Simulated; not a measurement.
# C2H7NO3W: single points with varied inputs

How do the results and run time of C2H7NO3W respond when the settings are drawn wide?

Computed with an electronic-structure code, Gaussian basis. Level: the settings change from run to run.

1 further run of the same task is left out (for a known fault of the program).

## (1) The relaxed structure

An earlier PBE0-D4 in a triple-zeta def2 set relaxation fixed the geometry. W takes a core potential in def2 sets; no spin-orbit term is included.

SMILES `C[N]=[W](=[O])([OH])[O]C`, 14 atoms, charge 0, spin multiplicity 1.

Atoms are counted from 1 here; the program's logs count them from 0.

Bond lengths: C1–N2 1.420 Å, C1–H8 1.095 Å, C1–H9 1.095 Å, C1–H10 1.096 Å, N2–W3 1.749 Å, W3–O4 1.713 Å, W3–O5 1.900 Å, W3–O6 1.874 Å, O5–H11 0.958 Å, O6–C7 1.404 Å, C7–H12 1.094 Å, C7–H13 1.094 Å, C7–H14 1.093 Å. Angles: N2–C1–H8 110.3°, N2–C1–H9 110.4°, N2–C1–H10 111.7°, H8–C1–H9 107.4°, H8–C1–H10 108.5°, H9–C1–H10 108.4°, C1–N2–W3 153.8°, N2–W3–O4 108.8°, N2–W3–O5 108.9°, N2–W3–O6 108.1°, O4–W3–O5 109.9°, O4–W3–O6 109.9°, O5–W3–O6 111.2°, W3–O5–H11 123.7°, W3–O6–C7 137.5°, O6–C7–H12 109.6°, O6–C7–H13 111.2°, O6–C7–H14 109.0° and more.

## (2) wB97X-V/def2-TZVPD

Set apart from the defaults: atoms shaken by 0.03 Å, high accuracy, the search for lower states set to light.

The input, in.yaml:

```yaml
crystal:
  periodic: [false, false, false]
  atoms:
    - {symbol: C, position_ang: [-0.459567, 0.635491, 2.219852]}
    - {symbol: N, position_ang: [-0.605169, 0.334458, 0.881062]}
    - {symbol: W, position_ang: [-0.599731, 0.703869, -0.784810]}
    - {symbol: O, position_ang: [-0.188861, 2.343571, -1.014814]}
    - {symbol: O, position_ang: [-2.312290, 0.342667, -1.559299]}
    - {symbol: O, position_ang: [0.801928, -0.397444, -1.700896]}
    - {symbol: C, position_ang: [1.745007, -1.315646, -1.218047]}
    - {symbol: H, position_ang: [-1.395191, 0.492150, 2.766198]}
    - {symbol: H, position_ang: [0.338421, -0.003845, 2.726150]}
    - {symbol: H, position_ang: [-0.229310, 1.720485, 2.390955]}
    - {symbol: H, position_ang: [-2.928482, -0.066388, -1.093738]}
    - {symbol: H, position_ang: [2.754181, -0.882979, -1.238772]}
    - {symbol: H, position_ang: [1.555736, -1.687135, -0.225340]}
    - {symbol: H, position_ang: [1.706594, -2.207603, -1.940638]}
basis:
  gaussian: {orbitals: def2-TZVPD}
hamiltonian: {xc: {name: wB97X-V}}
accuracy: high
scf: {lower_state_search: light}
output: {forces: true}
```

Started as:

```console
> dft run in.yaml --threads 2 --pin off --events-out ev --progress --plain --max-ram 32768MiB --backend cuda --devices 0, --max-vram 18GiB
```

The log of the run, shortened:

```text
Functional definition: wB97X-V
  name "wB97X-V"
  cite "Mardirossian & Head-Gordon, Phys. Chem. Chem. Phys. 16, 9904 (2014) doi:10.1039/C3CP54374A"
  cite "Becke, J. Chem. Phys. 107, 8554 (1997) doi:10.1063/1.475007"
  cite "Vydrov & Van Voorhis, J. Chem. Phys. 133, 244103 (2010) doi:10.1063/1.3521275"
[...]
      + integral(e_c_pw_opposite_spin*poly(b97_u_opposite, cos0, cos1)) + vv10(b, c)
5637 factors; integrals over basis functions are off by at most 7.6e-8 eV
819 factors; integrals over basis functions are off by at most 8.7e-9 eV
[...]
mean field -11648.57614788 eV, -428.0772777459 hartree, gradient 8.0e-8 eV, S^2 0.000000; 0 other end points of the search recorded, 0 dependent functions left out
[...]
reference -11648.57614755 eV, -428.0772777338 hartree; 32, 32 occupied and 305, 305 virtual orbitals, 5637 factors
Total energy: -11648.57614755 eV, -428.0772777338 hartree
Atom 0 at    -0.459567     0.635491     2.219852 Å, force     0.922102     0.713845     2.711464 eV/Å
Atom 1 at    -0.605169     0.334458     0.881062 Å, force    -0.179965    -0.670444     0.302333 eV/Å
Atom 2 at    -0.599731     0.703869    -0.784810 Å, force     1.985683    -1.188258    -4.077814 eV/Å
Atom 3 at    -0.188861     2.343571    -1.014814 Å, force    -0.149717     0.099238     0.291073 eV/Å
Atom 4 at    -2.312290     0.342667    -1.559299 Å, force     4.656933     2.950028    -2.847893 eV/Å
Atom 5 at     0.801928    -0.397444    -1.700896 Å, force    -2.034074     1.699451     1.465963 eV/Å
Atom 6 at     1.745007    -1.315646    -1.218047 Å, force     0.324025    -1.316088    -1.766605 eV/Å
Atom 7 at    -1.395191     0.492150     2.766198 Å, force    -0.114799    -0.350331     0.030051 eV/Å
Atom 8 at     0.338421    -0.003845     2.726150 Å, force    -0.901139     0.764653    -0.646798 eV/Å
Atom 9 at    -0.229310     1.720485     2.390955 Å, force     0.205511    -0.717300    -0.218839 eV/Å
Atom 10 at    -2.928482    -0.066388    -1.093738 Å, force    -4.576513    -2.934834     3.183572 eV/Å
Atom 11 at     2.754181    -0.882979    -1.238772 Å, force    -0.100265    -0.008185    -0.080818 eV/Å
Atom 12 at     1.555736    -1.687135    -0.225340 Å, force    -0.345887    -0.072087     0.624460 eV/Å
Atom 13 at     1.706594    -2.207603    -1.940638 Å, force     0.308104     1.030314     1.029851 eV/Å
Dipole moment:    -0.126567    -0.588574     0.628246 e Å
```

It took 41 s on 1 × H100 (card shared with other runs) with 2 threads, shared host; peak host memory 1.6 GiB.

Largest force 6.300 eV/Å, dipole 4.18 D.

## (3) RPBE/def2-TZVPP

Set apart from the defaults: coordinates scaled by 1.05, D3(BJ) dispersion, relativity set to none.

The input, in.yaml:

```yaml
crystal:
  periodic: [false, false, false]
  atoms:
    - {symbol: C, position_ang: [-0.504209, 0.677796, 2.346625]}
    - {symbol: N, position_ang: [-0.623212, 0.336865, 0.899926]}
    - {symbol: W, position_ang: [-0.580184, 0.728484, -0.894241]}
    - {symbol: O, position_ang: [-0.181146, 2.470337, -1.098405]}
    - {symbol: O, position_ang: [-2.373631, 0.347063, -1.681651]}
    - {symbol: O, position_ang: [0.814787, -0.380365, -1.729376]}
    - {symbol: C, position_ang: [1.799744, -1.390488, -1.303656]}
    - {symbol: H, position_ang: [-1.487683, 0.443275, 2.894087]}
    - {symbol: H, position_ang: [0.322047, 0.048498, 2.839448]}
    - {symbol: H, position_ang: [-0.256533, 1.790434, 2.502835]}
    - {symbol: H, position_ang: [-3.123687, -0.091211, -1.174267]}
    - {symbol: H, position_ang: [2.853720, -0.935404, -1.326100]}
    - {symbol: H, position_ang: [1.574712, -1.768926, -0.242493]}
    - {symbol: H, position_ang: [1.765255, -2.276348, -2.032723]}
basis:
  gaussian: {orbitals: def2-TZVPP}
hamiltonian: {xc: {name: RPBE}, dispersion: d3bj, pseudopotentials: {relativity: none}}
output: {forces: true}
```

The command is unchanged.

The log of the run, shortened:

```text
Functional definition: RPBE
  name "RPBE"
  cite "Hammer, Hansen & Nørskov, Phys. Rev. B 59, 7413 (1999) doi:10.1103/PhysRevB.59.7413"
  cite "Perdew, Burke & Ernzerhof, Phys. Rev. Lett. 77, 3865 (1996) doi:10.1103/PhysRevLett.77.3865"
[...]
1716 factors; their error is unknown
[...]
mean field -11655.49418724 eV, -428.3315110033 hartree, gradient 3.3e-5 eV, S^2 0.000000; 0 other end points of the search recorded, 0 dependent functions left out
[...]
reference -11655.49424436 eV, -428.3315131024 hartree; 32, 32 occupied and 308, 308 virtual orbitals, 1716 factors
Total energy: -11657.25270045 eV, -428.3961351717 hartree
Atom 0 at    -0.504209     0.677796     2.346625 Å, force     0.017531     0.097064    -0.236271 eV/Å
Atom 1 at    -0.623212     0.336865     0.899926 Å, force     0.139088     0.775740    -1.220427 eV/Å
[...]
Atom 4 at    -2.373631     0.347063    -1.681651 Å, force     0.281158    -0.301807     1.239146 eV/Å
Atom 5 at     0.814787    -0.380365    -1.729376 Å, force    -0.306729     0.083811     0.907828 eV/Å
Atom 6 at     1.799744    -1.390488    -1.303656 Å, force    -0.055199    -0.001953     0.225437 eV/Å
Atom 7 at    -1.487683     0.443275     2.894087 Å, force     1.112658     0.245549    -0.745725 eV/Å
Atom 8 at     0.322047     0.048498     2.839448 Å, force    -0.949949     0.696081    -0.682563 eV/Å
Atom 9 at    -0.256533     1.790434     2.502835 Å, force    -0.291008    -1.296387    -0.266334 eV/Å
Atom 10 at    -3.123687    -0.091211    -1.174267 Å, force     1.449686     0.735109    -0.651470 eV/Å
Atom 11 at     2.853720    -0.935404    -1.326100 Å, force    -1.297768    -0.434942    -0.000973 eV/Å
Atom 12 at     1.574712    -1.768926    -0.242493 Å, force     0.189367     0.515657    -1.253337 eV/Å
Atom 13 at     1.765255    -2.276348    -2.032723 Å, force    -0.061095     1.116630     0.802050 eV/Å
Dipole moment:    -0.002679    -0.710901     0.512890 e Å
```

Run time: 13 s. Hardware: 1 × H100 (card shared with other runs) with 2 threads, shared host; peak host memory 0.87 GiB.

Largest force 3.039 eV/Å, dipole 4.21 D.

## (4) BHLYP/def2-mTZVPP

This run has coordinates scaled by 0.92, D4 dispersion.

The input, in.yaml:

```yaml
crystal:
  periodic: [false, false, false]
  atoms:
    - {symbol: C, position_ang: [-0.441783, 0.593878, 2.056091]}
    - {symbol: N, position_ang: [-0.546053, 0.295158, 0.788506]}
    - {symbol: W, position_ang: [-0.508352, 0.638290, -0.783525]}
    - {symbol: O, position_ang: [-0.158718, 2.164486, -0.962412]}
    - {symbol: O, position_ang: [-2.079753, 0.304094, -1.473447]}
    - {symbol: O, position_ang: [0.713908, -0.333272, -1.515262]}
    - {symbol: C, position_ang: [1.576919, -1.218332, -1.142251]}
    - {symbol: H, position_ang: [-1.303494, 0.388393, 2.535772]}
    - {symbol: H, position_ang: [0.282174, 0.042493, 2.487897]}
    - {symbol: H, position_ang: [-0.224771, 1.568761, 2.192961]}
    - {symbol: H, position_ang: [-2.736944, -0.079918, -1.028882]}
    - {symbol: H, position_ang: [2.500402, -0.819592, -1.161916]}
    - {symbol: H, position_ang: [1.379747, -1.549916, -0.212470]}
    - {symbol: H, position_ang: [1.546699, -1.994514, -1.781052]}
basis:
  gaussian: {orbitals: def2-mTZVPP}
hamiltonian: {xc: {name: BHLYP}, dispersion: d4}
output: {forces: true}
```

Started as:

```console
> dft run in.yaml --threads 2 --pin off --events-out ev --progress --plain --max-ram 32768MiB --backend cpu
```

The log of the run, shortened:

```text
Functional definition: BHLYP
  name "BHLYP"
  cite "Becke, J. Chem. Phys. 98, 1372 (1993) doi:10.1063/1.464304"
  cite "Becke, Phys. Rev. A 38, 3098 (1988) doi:10.1103/PhysRevA.38.3098"
  cite "Lee, Yang & Parr, Phys. Rev. B 37, 785 (1988) doi:10.1103/PhysRevB.37.785"
[...]
1948 factors; integrals over basis functions are off by at most 1.2e-3 eV
[...]
mean field -11638.17055026 eV, -427.6948790867 hartree, gradient 1.8e-5 eV, S^2 0.000000; 0 other end points of the search recorded, 0 dependent functions left out
[...]
reference -11638.17074949 eV, -427.6948864083 hartree; 32, 32 occupied and 173, 173 virtual orbitals, 1948 factors
Total energy: -11638.63820684 eV, -427.7120651491 hartree
Atom 0 at    -0.441783     0.593878     2.056091 Å, force     0.133359     0.321028     2.006191 eV/Å
[...]
Atom 4 at    -2.079753     0.304094    -1.473447 Å, force    -3.200016     0.546199    -5.014280 eV/Å
Atom 5 at     0.713908    -0.333272    -1.515262 Å, force     1.679216    -0.484397    -4.574116 eV/Å
Atom 6 at     1.576919    -1.218332    -1.142251 Å, force     1.346568    -1.286533     0.145548 eV/Å
Atom 7 at    -1.303494     0.388393     2.535772 Å, force    -2.964062    -0.650597     1.960968 eV/Å
Atom 8 at     0.282174     0.042493     2.487897 Å, force     2.532093    -1.850313     1.793225 eV/Å
Atom 9 at    -0.224771     1.568761     2.192961 Å, force     0.779494     3.470441     0.707510 eV/Å
Atom 10 at    -2.736944    -0.079918    -1.028882 Å, force    -4.020832    -2.170398     2.136035 eV/Å
Atom 11 at     2.500402    -0.819592    -1.161916 Å, force     3.484706     1.159219     0.017352 eV/Å
Atom 12 at     1.379747    -1.549916    -0.212470 Å, force    -0.517552    -1.347642     3.324202 eV/Å
Atom 13 at     1.546699    -1.994514    -1.781052 Å, force     0.158807    -2.989694    -2.143693 eV/Å
Dipole moment:    -0.053166    -0.688110     0.374301 e Å
```

Wall time 18 s (2 threads, shared host).

Largest force 12.660 eV/Å, dipole 3.77 D.

(Continued in part 2 of 2.)

Hardware used for the timed runs behind this: 2 threads (processor not recorded), plus one NVIDIA H100 GPU for 2 of the runs. Some GPUs were shared with other jobs. The program was a development build.
